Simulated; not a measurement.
# HoAl3Br: a trial structure relaxed, part 2 of 3

Aim: relax a trial structure of HoAl3Br and see where it ends.

DFT PBE, scalar-relativistic, plane waves, PAW; 4f electrons in the core of a trivalent norm-conserving potential.

**3. Rough relaxation on the coarse mesh**

Changes to input.yaml since step 2:

```diff
@@ -27 +27,6 @@
   eigenvalues: true
+relax:
+  adjacent_minimum: "off"
+  f_tol: 0.04
+  max_steps: 70
+  cell: { stress_tol: 0.4 }
```

On the command line:

```
$ dft run input.yaml --threads 1 --pin off --max-ram 2560MiB --backend cpu --events-out ev --progress --plain --runs-dir out
```

Log:

```text
Warning: RAYON_NUM_THREADS=1 ignored (pool sized by the plan → 1); use --threads N
Ho: read from a norm-conserving record beside PAW files; such a site has no one-centre terms, and under a hybrid no exact exchange with its core (scaled_semilocal), whatever hamiltonian.pseudopotentials.frozen_core_exchange says
Engine: dft, x86_64-unknown-linux-gnu
Pseudopotentials: kind: paw
Pseudopotential: Ho, nc, valence charge 11, recommended cutoff 680.284656 eV (normal), <dir>
Pseudopotential: Al, paw, valence charge 3, recommended cutoff 420 eV (normal), Al.paw
Pseudopotential: Br, paw, valence charge 7, recommended cutoff 420 eV (normal), Br.paw
Functional definition: PBE
  parameter kappa = 0.804
  parameter beta = 0.06672455060314922
  exchange = pbe_x(kappa = kappa, mu = beta*pi^2/3)
  correlation = pbe_c(beta = beta)
Crystal: 5 atoms, lattice volume = 88.030 Å³
Basis set: ecut = 690 eV, 3679 PW (Γ), exchange–correlation on 80×80×80 points (8 copies of the dense FFT grid, shifted against one another)
Bands: 19, of which v1, the nominal top of the filled ones, is band 14 counted from 1 (13 counted from 0)
Symmetry: 8 space group operations
Space group: P4mm (ITA 99), of the structure as read, at distance tolerance 4.4e-5 Å
k-points: 18 of 64 (time reversal used)
Non-local potential: Ho, projectors of the file, l = 0: 2, l = 1: 2, l = 2: 2, l = 3: 1
Non-local potential: Al, projectors of the file, l = 0: 2, l = 1: 2, l = 2: 1
Non-local potential: Br, projectors of the file, l = 0: 2, l = 1: 2, l = 2: 2
PAW form: soft (Blöchl's): semilocal exchange-correlation on the pseudo side does not see the compensation charge
PAW one-centre angular grid: Al, 110 points (default); XC on 64 Gauss nodes
PAW one-centre angular grid: Br, 110 points (default); XC on 64 Gauss nodes
Initial density: superposition of atomic densities (chi_scale 0.1, normalization cell, long waves kept (reshape's long-wave potential 0.00 eV rms))
Initial wavefunctions: pseudopotential atomic-orbital guess
Functional: x = pbe(κ = 0.804, μ = 0.2195149727645171), c = pbe(β = 0.06672455060314922)
SCF iter   1: F=—  HF=-5603.396268 eV  |F-HF|=—  |Δ(HF+E_count)|=         —  Δρ=1.91e-1  dr2=1.20e2  ethr=3.10e-3  ⟨swp⟩=8.3  Hψ=2326  notcnv=0
preconditioner: auto → Kerker (q_TF=auto, 2.241 Å⁻¹)  [metal: Δε(μ)=0.089 eV  Ē_g=6.953 eV  σ=0.100 eV  W_gap=0.46  n_scr=18 (ndim 8)  ℏωp=17.3 eV  f_vac=0.000  D(μ)=1.67/eV (n_scr^D=6)]
SCF iter   2: F=—  HF=-5584.338919 eV  |F-HF|=—  |Δ(HF+E_count)|=    1.91e1  Δρ=4.23e-2  dr2=4.39e0  ethr=3.10e-3  ⟨swp⟩=4.2  Hψ=1101  notcnv=0  defer=18
SCF iter   3: F=—  HF=-5583.409396 eV  |F-HF|=—  |Δ(HF+E_count)|=   9.30e-1  Δρ=1.87e-2  dr2=4.95e-1  ethr=3.10e-3  ⟨swp⟩=4.3  Hψ=727  notcnv=0  defer=6
SCF iter   4: F=—  HF=-5583.267248 eV  |F-HF|=—  |Δ(HF+E_count)|=   1.42e-1  Δρ=3.91e-3  dr2=2.10e-2  ethr=1.83e-3  ⟨swp⟩=2.0  Hψ=648  notcnv=0  defer=7
SCF iter   5: F=—  HF=-5583.265169 eV  |F-HF|=—  |Δ(HF+E_count)|=   2.08e-3  Δρ=1.38e-3  dr2=2.39e-3  ethr=7.80e-5  ⟨swp⟩=2.6  Hψ=565  notcnv=0  defer=7
SCF iter   6: F=—  HF=-5583.265205 eV  |F-HF|=—  |Δ(HF+E_count)|=   3.69e-5  Δρ=4.29e-4  dr2=1.59e-4  ethr=8.87e-6  ⟨swp⟩=2.3  Hψ=537  notcnv=0  defer=7
SCF iter   7: F=—  HF=-5583.265250 eV  |F-HF|=—  |Δ(HF+E_count)|=   4.42e-5  Δρ=9.33e-5  dr2=8.36e-6  ethr=5.90e-7  ⟨swp⟩=2.5  Hψ=486  notcnv=0  defer=7
SCF iter   8: F=—  HF=-5583.265274 eV  |F-HF|=—  |Δ(HF+E_count)|=   2.48e-5  Δρ=1.64e-5  dr2=2.30e-7  ethr=3.10e-8  ⟨swp⟩=2.3  Hψ=517  notcnv=0  defer=7
SCF iter   9: F=-5583.265275 eV  HF=-5583.265275 eV  |F-HF|=5.64e-10  |Δ(HF+E_count)|=   1.08e-7  Δρ=4.33e-6  dr2=1.21e-8  ethr=3.70e-10  ⟨swp⟩=10.6  Hψ=2317  notcnv=0
SCF 1 converged in 9 iterations: F = -5583.265275 eV  dr2 = 1.21e-8
relax step   1: F+E_penalty+E_count = -5583.26527456 eV  Δ(F+E_penalty+E_count) = +0.000e0 eV  max|allowed force component| = 7.055e0 eV/Å  Δτ_max = 0.0000 Å  P = +49.115 GPa  Ω = 88.030 Å³  (9 SCF iters, dr2 threshold 1.00e-7 eV, accepted)
Crystal: 5 atoms, lattice volume = 101.288 Å³
Basis set: ecut = 690 eV, 4157 PW (Γ), exchange–correlation on 80×80×80 points (8 copies of the dense FFT grid, shifted against one another)
Initial density: handed on by an earlier stage of this run
Initial wavefunctions: those handed on with the density
SCF iter   1: F=—  HF=-5588.058963 eV  |F-HF|=—  |Δ(HF+E_count)|=         —  Δρ=3.62e-2  dr2=4.79e0  ethr=3.10e-3  ⟨swp⟩=7.8  Hψ=2079  notcnv=0
preconditioner: auto → Kerker (q_TF=auto, 2.189 Å⁻¹)  [metal: Δε(μ)=0.084 eV  Ē_g=5.381 eV  σ=0.100 eV  W_gap=0.44  n_scr=18 (ndim 8)  ℏωp=15.2 eV  f_vac=0.000  D(μ)=5.22/eV (n_scr^D=56)]
SCF iter   2: F=—  HF=-5587.264010 eV  |F-HF|=—  |Δ(HF+E_count)|=   7.95e-1  Δρ=1.15e-2  dr2=4.08e-1  ethr=3.10e-3  ⟨swp⟩=3.0  Hψ=692  notcnv=0  defer=8
SCF iter   3: F=—  HF=-5587.181287 eV  |F-HF|=—  |Δ(HF+E_count)|=   8.27e-2  Δρ=5.31e-3  dr2=6.65e-2  ethr=1.51e-3  ⟨swp⟩=1.8  Hψ=408  notcnv=0  defer=8
SCF iter   4: F=—  HF=-5587.170786 eV  |F-HF|=—  |Δ(HF+E_count)|=   1.05e-2  Δρ=1.74e-3  dr2=3.81e-3  ethr=2.46e-4  ⟨swp⟩=2.5  Hψ=591  notcnv=0  defer=8
SCF iter   5: F=—  HF=-5587.170939 eV  |F-HF|=—  |Δ(HF+E_count)|=   1.53e-4  Δρ=3.84e-4  dr2=4.13e-4  ethr=1.41e-5  ⟨swp⟩=2.2  Hψ=579  notcnv=0  defer=8
SCF iter   6: F=—  HF=-5587.170890 eV  |F-HF|=—  |Δ(HF+E_count)|=   4.97e-5  Δρ=8.47e-5  dr2=1.12e-5  ethr=1.53e-6  ⟨swp⟩=2.1  Hψ=439  notcnv=0  defer=8
SCF iter   7: F=—  HF=-5587.170893 eV  |F-HF|=—  |Δ(HF+E_count)|=   3.87e-6  Δρ=3.29e-5  dr2=1.87e-6  ethr=4.13e-8  ⟨swp⟩=2.6  Hψ=592  notcnv=0  defer=8
SCF iter   8: F=-5587.170894 eV  HF=-5587.170894 eV  |F-HF|=1.17e-8  |Δ(HF+E_count)|=   3.44e-7  Δρ=7.94e-6  dr2=1.00e-7  ethr=1.85e-9  ⟨swp⟩=9.3  Hψ=1911  notcnv=0
SCF 2 converged in 8 iterations: F = -5587.170894 eV  dr2 = 1.00e-7
relax step   2: F+E_penalty+E_count = -5587.17089383 eV  Δ(F+E_penalty+E_count) = -3.906e0 eV  max|allowed force component| = 1.890e0 eV/Å  Δτ_max = 0.1181 Å  P = +30.221 GPa  Ω = 101.288 Å³  energy of the carried Pulay correction = -3.324e-4 eV  (8 SCF iters, dr2 threshold 5.00e-7 eV, accepted)
Crystal: 5 atoms, lattice volume = 115.624 Å³
Basis set: ecut = 690 eV, 4769 PW (Γ), exchange–correlation on 80×80×80 points (8 copies of the dense FFT grid, shifted against one another)
SCF iter   1: F=—  HF=-5590.410988 eV  |F-HF|=—  |Δ(HF+E_count)|=         —  Δρ=2.62e-2  dr2=3.12e0  ethr=3.10e-3  ⟨swp⟩=7.7  Hψ=2071  notcnv=0
preconditioner: auto → Kerker (q_TF=auto, 2.141 Å⁻¹)  [metal: Δε(μ)=0.033 eV  Ē_g=5.032 eV  σ=0.100 eV  W_gap=0.18  n_scr=18 (ndim 8)  ℏωp=14.2 eV  f_vac=0.000  D(μ)=9.25/eV (n_scr^D=92)]
SCF iter   2: F=—  HF=-5589.881885 eV  |F-HF|=—  |Δ(HF+E_count)|=   5.29e-1  Δρ=9.77e-3  dr2=4.11e-1  ethr=3.10e-3  ⟨swp⟩=3.4  Hψ=706  notcnv=0  defer=6
SCF iter   3: F=—  HF=-5589.798894 eV  |F-HF|=—  |Δ(HF+E_count)|=   8.30e-2  Δρ=4.08e-3  dr2=4.05e-2  ethr=1.52e-3  ⟨swp⟩=2.3  Hψ=435  notcnv=0  defer=8
SCF iter   4: F=—  HF=-5589.793200 eV  |F-HF|=—  |Δ(HF+E_count)|=   5.69e-3  Δρ=1.24e-3  dr2=2.11e-3  ethr=1.50e-4  ⟨swp⟩=2.4  Hψ=700  notcnv=0  defer=7
SCF iter   5: F=—  HF=-5589.793445 eV  |F-HF|=—  |Δ(HF+E_count)|=   2.44e-4  Δρ=2.81e-4  dr2=1.51e-4  ethr=7.83e-6  ⟨swp⟩=2.3  Hψ=531  notcnv=0  defer=7
SCF iter   6: F=—  HF=-5589.793467 eV  |F-HF|=—  |Δ(HF+E_count)|=   2.27e-5  Δρ=6.51e-5  dr2=6.42e-6  ethr=5.59e-7  ⟨swp⟩=2.2  Hψ=502  notcnv=0  defer=7
SCF iter   7: F=—  HF=-5589.793472 eV  |F-HF|=—  |Δ(HF+E_count)|=   5.02e-6  Δρ=1.70e-5  dr2=5.50e-7  ethr=1.85e-9  ⟨swp⟩=10.3  Hψ=2009  notcnv=0
SCF iter   8: F=-5589.793473 eV  HF=-5589.793473 eV  |F-HF|=9.37e-8  |Δ(HF+E_count)|=   3.72e-7  Δρ=7.50e-6  dr2=1.42e-7  ethr=1.85e-9  ⟨swp⟩=5.8  Hψ=1445  notcnv=0
SCF 3 converged in 8 iterations: F = -5589.793473 eV  dr2 = 1.42e-7
relax step   3: F+E_penalty+E_count = -5589.79347273 eV  Δ(F+E_penalty+E_count) = -2.623e0 eV  max|allowed force component| = 2.202e0 eV/Å  Δτ_max = 0.0922 Å  P = +18.354 GPa  Ω = 115.624 Å³  energy of the carried Pulay correction = -6.436e-4 eV  (8 SCF iters, dr2 threshold 5.00e-7 eV, accepted)
[... from here on, the SCF cycles and remarks between the steps are left out ...]
relax step   4: F+E_penalty+E_count = -5592.73554698 eV  Δ(F+E_penalty+E_count) = -2.942e0 eV  max|allowed force component| = 2.684e0 eV/Å  Δτ_max = 0.1951 Å  P = +9.932 GPa  Ω = 127.933 Å³  energy of the carried Pulay correction = -8.785e-4 eV  (7 SCF iters, dr2 threshold 5.00e-7 eV, accepted)
relax step   5: F+E_penalty+E_count = -5594.69818186 eV  Δ(F+E_penalty+E_count) = -1.963e0 eV  max|allowed force component| = 1.908e0 eV/Å  Δτ_max = 0.1954 Å  P = +4.141 GPa  Ω = 135.391 Å³  energy of the carried Pulay correction = -1.009e-3 eV  (7 SCF iters, dr2 threshold 5.00e-7 eV, accepted)
relax step   6: F+E_penalty+E_count = -5595.69388275 eV  Δ(F+E_penalty+E_count) = -9.957e-1 eV  max|allowed force component| = 5.062e-1 eV/Å  Δτ_max = 0.1998 Å  P = -0.230 GPa  Ω = 141.512 Å³  energy of the carried Pulay correction = -1.109e-3 eV  (7 SCF iters, dr2 threshold 5.00e-7 eV, accepted)
relax step   7: F+E_penalty+E_count = -5596.03658566 eV  Δ(F+E_penalty+E_count) = -3.427e-1 eV  max|allowed force component| = 4.800e-1 eV/Å  Δτ_max = 0.0541 Å  P = -0.283 GPa  Ω = 136.289 Å³  energy of the carried Pulay correction = -1.024e-3 eV  (7 SCF iters, dr2 threshold 5.00e-7 eV, accepted)
relax step   8: F+E_penalty+E_count = -5596.36640732 eV  Δ(F+E_penalty+E_count) = -3.298e-1 eV  max|allowed force component| = 5.860e-1 eV/Å  Δτ_max = 0.0824 Å  P = -0.077 GPa  Ω = 129.638 Å³  energy of the carried Pulay correction = -9.091e-4 eV  (7 SCF iters, dr2 threshold 5.00e-7 eV, accepted)
relax step   9: F+E_penalty+E_count = -5596.65966022 eV  Δ(F+E_penalty+E_count) = -2.933e-1 eV  max|allowed force component| = 7.247e-1 eV/Å  Δτ_max = 0.1038 Å  P = +0.987 GPa  Ω = 122.408 Å³  energy of the carried Pulay correction = -7.764e-4 eV  (7 SCF iters, dr2 threshold 5.00e-7 eV, accepted)
relax step  10: F+E_penalty+E_count = -5597.10219263 eV  Δ(F+E_penalty+E_count) = -4.425e-1 eV  max|allowed force component| = 4.761e-1 eV/Å  Δτ_max = 0.1139 Å  P = +0.833 GPa  Ω = 119.032 Å³  energy of the carried Pulay correction = -7.114e-4 eV  (6 SCF iters, dr2 threshold 5.00e-7 eV, accepted)
relax step  11: F+E_penalty+E_count = -5597.41259592 eV  Δ(F+E_penalty+E_count) = -3.104e-1 eV  max|allowed force component| = 1.634e-1 eV/Å  Δτ_max = 0.1215 Å  P = +1.318 GPa  Ω = 115.759 Å³  energy of the carried Pulay correction = -6.464e-4 eV  (7 SCF iters, dr2 threshold 5.00e-7 eV, accepted)
relax step  12: F+E_penalty+E_count = -5597.58209055 eV  Δ(F+E_penalty+E_count) = -1.695e-1 eV  max|allowed force component| = 3.845e-1 eV/Å  Δτ_max = 0.0643 Å  P = +1.224 GPa  Ω = 114.648 Å³  energy of the carried Pulay correction = -6.238e-4 eV  (6 SCF iters, dr2 threshold 5.00e-7 eV, accepted)
relax step  13: F+E_penalty+E_count = -5597.73527663 eV  Δ(F+E_penalty+E_count) = -1.532e-1 eV  max|allowed force component| = 3.628e-1 eV/Å  Δτ_max = 0.0572 Å  P = +0.399 GPa  Ω = 114.488 Å³  energy of the carried Pulay correction = -6.206e-4 eV  (6 SCF iters, dr2 threshold 5.00e-7 eV, accepted)
relax step  14: F+E_penalty+E_count = -5597.86178587 eV  Δ(F+E_penalty+E_count) = -1.265e-1 eV  max|allowed force component| = 2.039e-1 eV/Å  Δτ_max = 0.0766 Å  P = +0.192 GPa  Ω = 113.135 Å³  energy of the carried Pulay correction = -5.927e-4 eV  (7 SCF iters, dr2 threshold 5.00e-7 eV, accepted)
relax step  15: F+E_penalty+E_count = -5597.88034813 eV  Δ(F+E_penalty+E_count) = -1.856e-2 eV  max|allowed force component| = 3.786e-1 eV/Å  Δτ_max = 0.0794 Å  P = +0.567 GPa  Ω = 110.145 Å³  energy of the carried Pulay correction = -5.299e-4 eV  (7 SCF iters, dr2 threshold 5.00e-7 eV, accepted)
relax step  16: F+E_penalty+E_count = -5597.90583037 eV  Δ(F+E_penalty+E_count) = -2.548e-2 eV  max|allowed force component| = 1.196e-1 eV/Å  Δτ_max = 0.0548 Å  P = +0.098 GPa  Ω = 112.099 Å³  energy of the carried Pulay correction = -5.712e-4 eV  (7 SCF iters, dr2 threshold 5.00e-7 eV, accepted)
relax step  17: F+E_penalty+E_count = -5597.90941225 eV  Δ(F+E_penalty+E_count) = -3.582e-3 eV  max|allowed force component| = 5.427e-2 eV/Å  Δτ_max = 0.0088 Å  P = +0.071 GPa  Ω = 111.915 Å³  energy of the carried Pulay correction = -5.673e-4 eV  (5 SCF iters, dr2 threshold 5.00e-7 eV, accepted)
relax step  18: F+E_penalty+E_count = -5597.90973634 eV  Δ(F+E_penalty+E_count) = -3.241e-4 eV  max|allowed force component| = 1.118e-2 eV/Å  Δτ_max = 0.0036 Å  P = -0.036 GPa  Ω = 112.042 Å³  energy of the carried Pulay correction = -5.700e-4 eV  (5 SCF iters, dr2 threshold 1.84e-7 eV, accepted)
relax step  19: F+E_penalty+E_count = -5598.37065404 eV  Δ(F+E_penalty+E_count) = -4.609e-1 eV  max|allowed force component| = 7.030e-3 eV/Å  Δτ_max = 0.0000 Å  P = +1.788 GPa  Ω = 112.042 Å³  stress off target by 4.81e0 GPa  SCF on the basis re-selected at this cell (its energy is not comparable with the rows above)  (7 SCF iters)
relax step  20: F+E_penalty+E_count = -5598.43416711 eV  Δ(F+E_penalty+E_count) = -6.351e-2 eV  max|allowed force component| = 1.384e-1 eV/Å  Δτ_max = 0.0119 Å  P = +0.555 GPa  Ω = 114.411 Å³  energy of the carried Pulay correction = -5.795e-5 eV  (6 SCF iters, dr2 threshold 5.00e-7 eV, accepted)
relax step  21: F+E_penalty+E_count = -5598.44285278 eV  Δ(F+E_penalty+E_count) = -8.686e-3 eV  max|allowed force component| = 5.125e-2 eV/Å  Δτ_max = 0.0214 Å  P = -0.337 GPa  Ω = 116.928 Å³  energy of the carried Pulay correction = -1.398e-4 eV  (6 SCF iters, dr2 threshold 5.00e-7 eV, accepted)
relax step  22: F+E_penalty+E_count = -5598.44494890 eV  Δ(F+E_penalty+E_count) = -2.096e-3 eV  max|allowed force component| = 6.410e-3 eV/Å  Δτ_max = 0.0078 Å  P = -0.008 GPa  Ω = 115.987 Å³  energy of the carried Pulay correction = -1.068e-4 eV  (5 SCF iters, dr2 threshold 5.00e-7 eV, accepted)
Basis set: ecut = 690 eV, 4797 PW (Γ), exchange–correlation on 72×72×144 points (8 copies of the dense FFT grid, shifted against one another)
iter 1 solved again at ethr=1.89e-7 eV; its pass at ethr=3.10e-3 eV (dr2=5.10e-5 eV) is discarded
SCF iter   1: F=—  HF=-5598.445132 eV  |F-HF|=—  |Δ(HF+E_count)|=         —  Δρ=4.28e-5  dr2=3.32e-7  ethr=1.89e-7  ⟨swp⟩=4.2  Hψ=3320  notcnv=0
preconditioner: auto → Kerker (q_TF=auto, 2.140 Å⁻¹)  [metal: Δε(μ)=0.026 eV  Ē_g=5.946 eV  σ=0.100 eV  W_gap=0.15  n_scr=16 (ndim 8)  ℏωp=14.2 eV  f_vac=0.000  D(μ)=3.89/eV (n_scr^D=38)]
SCF iter   2: F=—  HF=-5598.445178 eV  |F-HF|=—  |Δ(HF+E_count)|=   4.63e-5  Δρ=2.26e-5  dr2=1.42e-7  ethr=1.23e-9  ⟨swp⟩=2.4  Hψ=561  notcnv=0
SCF iter   3: F=—  HF=-5598.445179 eV  |F-HF|=—  |Δ(HF+E_count)|=   2.35e-7  Δρ=2.80e-6  dr2=1.59e-8  ethr=5.24e-10  ⟨swp⟩=2.2  Hψ=541  notcnv=0
SCF iter   4: F=-5598.445179 eV  HF=-5598.445179 eV  |F-HF|=2.68e-10  |Δ(HF+E_count)|=   3.34e-9  Δρ=5.45e-7  dr2=6.42e-10  ethr=1.19e-11  ⟨swp⟩=5.3  Hψ=1809  notcnv=0
SCF 23 converged in 4 iterations: F = -5598.445179 eV  dr2 = 6.42e-10
relax step  23: F+E_penalty+E_count = -5598.44517869 eV  Δ(F+E_penalty+E_count) = -2.298e-4 eV  max|allowed force component| = 6.451e-3 eV/Å  Δτ_max = 0.0000 Å  P = -0.005 GPa  Ω = 115.987 Å³  stress off target by 5.23e-2 GPa  SCF on the basis re-selected at this cell (its energy is not comparable with the rows above)  (4 SCF iters)
basis re-selected at this cell: Δ(F+E_penalty+E_count) = -2.298e-4 eV, ΔP = +0.003 GPa vs the last step (what re-selecting the basis moved, of the pressure what is left beyond the Pulay correction that the steps carried, after the strain that the cell walked since its last selection, with what the two solves' SCF thresholds leave and, on support functions, any second-order correction that the steps lacked; it is no measure of the basis error at this ecutwfc). The dense FFT grid was sized anew with the basis: this SCF ran on 36×36×72 points, the steps before it on 36×36×64, so part of this shift can come from that change (see relax.cell in the input reference). This SCF's stress stands 5.23e-2 GPa from its target on what of the cell is left free (relax.cell.stress_tol is 4.00e-1 GPa) and its largest allowed force component is 6.45e-3 eV/Å (relax.f_tol is 4.00e-2 eV/Å): within both
SCF converged after 4 iterations
Free energy (F): -5598.445179 eV
Harris-Foulkes:  -5598.445179 eV  (|F-HF|=2.68e-10)
Internal energy: -5598.425728 eV  (E = F + TS)
E sigma→0 (E₀):  -5598.435454 eV
Entropy (-TS):   -0.019450 eV (-3.890 meV/atom)
Fermi energy:    7.245515 eV
--- Per-component energies (eV) ---
  E_band       = -148.839161
  E_kinetic    = 492.153725
  E_local      = -1194.824360  (includes V_loc(G=0)·N_el)
  E_nonlocal   = 117.193821
  E_hartree    = 425.326476
  E_xc         = -682.733203
  E_vxc        = -391.057137  (∫ρ·V_xc dr)
  E_paw        = -3649.035250  (= ΣΔE_a)
  E_vpaw       = -22.957787  (= ΣTr[D̂ρ^β])
  E_aug_tail   = -0.000001  (compensation charges beyond the density's cutoff)
  E_ewald      = -1106.506936
  E_smearing   = -0.019450  (= −TS)
  E_closure    = -0.000000  (closes the sum)
  Σ components = -5598.445179   (vs F -5598.445179, Δ=0.00e0)
--- Forces (eV/Å), atoms counted from 1 ---
  atom   1  Ho    -0.00000000     0.00000000     0.00612684
  atom   2  Al     0.00000000     0.00000000    -0.00145290
  atom   3  Al     0.00000000    -0.00000000    -0.00145290
  atom   4  Al     0.00000000     0.00000000    -0.00644631
  atom   5  Br     0.00000000     0.00000000     0.00324758
  max |Σ_I F_I| component: 2.23e-5 eV/Å
--- Stress (GPa, compression-positive) ---
        0.018542       0.000000       0.000000
        0.000000       0.018542       0.000000
        0.000000       0.000000      -0.052273
  P = ⅓ Tr σ = -0.0051 GPa (-0.051 kbar)
--- Band table (eV; the first three rows and the last of 18) ---
  k-point 0: bands = ["-42.3715", "-17.1814", "-17.1814", "-17.1489", "-9.7283", "-1.3986", "0.9995", "2.7625", "2.7625", "4.1765", "5.5622", "6.2798", "7.1575", "7.1575", "8.8213", "9.4646", "9.9188", "9.9188", "10.0573"]
  k-point 1: bands = ["-42.3715", "-17.1814", "-17.1814", "-17.1490", "-9.7279", "-1.4364", "1.2647", "2.7619", "2.7619", "3.3368", "6.2952", "6.5290", "7.1403", "7.1403", "9.0101", "9.2958", "9.7733", "10.0584", "10.0816"]
  k-point 2: bands = ["-42.3715", "-17.1814", "-17.1814", "-17.1490", "-9.7275", "-1.4715", "1.7120", "2.5810", "2.7613", "2.7613", "6.3112", "7.1238", "7.1238", "7.4397", "9.0105", "9.1555", "9.4210", "10.0595", "10.2844"]
  k-point 17: bands = ["-42.3614", "-17.3196", "-17.3196", "-17.1005", "-9.4237", "1.3040", "1.3040", "2.3517", "2.4715", "3.2874", "3.2874", "4.8991", "5.0585", "6.7510", "6.7510", "9.3708", "9.6806", "9.8583", "9.8583"]
--- Relaxed structure (21 steps of the walk, 21 accepted, 2 SCFs on fresh bases) ---
  F+E_penalty+E_count = -5598.44517869 eV   max|allowed force component| = 6.451e-3 eV/Å   (the final SCF, on the basis selected at the relaxed cell)
  cell:  # Å, volume = 115.9868 Å³
    - [3.8610227929387175, 7.91111264680113e-34, 5.724793122495429e-16]
    - [-3.3166966606022846e-33, 3.8610227929387175, -5.012361559992112e-33]
    - [5.863625817934693e-16, -5.133916985838928e-33, 7.780432982405187]
  atoms:
    - { symbol: Ho, position: [3.7959379886576777e-17, -1.1804988141484605e-33, 0.20566569651804345] }
    - { symbol: Al, position: [0.5, 1.6780103291685146e-33, 0.8823805596766022] }
    - { symbol: Al, position: [-1.826065783177942e-17, 0.5, 0.8823805596766022] }
    - { symbol: Al, position: [2.981491808165875e-17, 1.396523550933485e-34, 0.6214691785815922] }
    - { symbol: Br, position: [0.5000000000000001, 0.5, 0.34290495554715955] }
```

It took 4.8 min on 1 thread of Intel Xeon at 2.50GHz (Skylake/Cascade Lake), shared host; peak memory 0.42 GiB.

Relaxation path:

```
step  energy from step 1 (eV/cell)  largest force component (eV/Å)  pressure (GPa)  volume (Å³)
   1                        0.0000                          7.0554           49.12        88.03
   2                       -3.9056                          1.8901           30.22       101.29
   3                       -6.5282                          2.2017           18.35       115.62
   4                       -9.4703                          2.6843            9.93       127.93
   5                      -11.4329                          1.9085            4.14       135.39
   6                      -12.4286                          0.5062           -0.23       141.51
   7                      -12.7713                          0.4800           -0.28       136.29
   8                      -13.1011                          0.5860           -0.08       129.64
   9                      -13.3944                          0.7247            0.99       122.41
  10                      -13.8369                          0.4761            0.83       119.03
  11                      -14.1473                          0.1634            1.32       115.76
  12                      -14.3168                          0.3845            1.22       114.65
  13                      -14.4700                          0.3628            0.40       114.49
  14                      -14.5965                          0.2039            0.19       113.13
  15                      -14.6151                          0.3786            0.57       110.15
  16                      -14.6406                          0.1196            0.10       112.10
  17                      -14.6441                          0.0543            0.07       111.91
  18                      -14.6445                          0.0112           -0.04       112.04
  19                      -15.1054                          0.0070            1.79       112.04
  20                      -15.1689                          0.1384            0.55       114.41
  21                      -15.1776                          0.0512           -0.34       116.93
  22                      -15.1797                          0.0064           -0.01       115.99
  23                      -15.1799                          0.0065           -0.01       115.99
```

Step 1 is the start. Steps 19, 23 each repeat the geometry before them on a plane-wave basis chosen anew, so the energy can jump there without any move.

|  | before | after | change |
| --- | --- | --- | --- |
| a (Å) | 4.413 | 3.861 | -12.5 % |
| b (Å) | 4.413 | 3.861 | -12.5 % |
| c (Å) | 4.520 | 7.780 | +72.1 % |
| volume (Å³/atom) | 17.61 | 23.20 | +31.8 % |
| shortest distance (Å) | 2.064 | 2.730 | +32.2 % |
| space group (0.01 Å) | P4mm | P4mm | same |

The run keeps the 8 symmetry operations of the start, so it could not have lowered the symmetry.

[end of part 2 of 3]
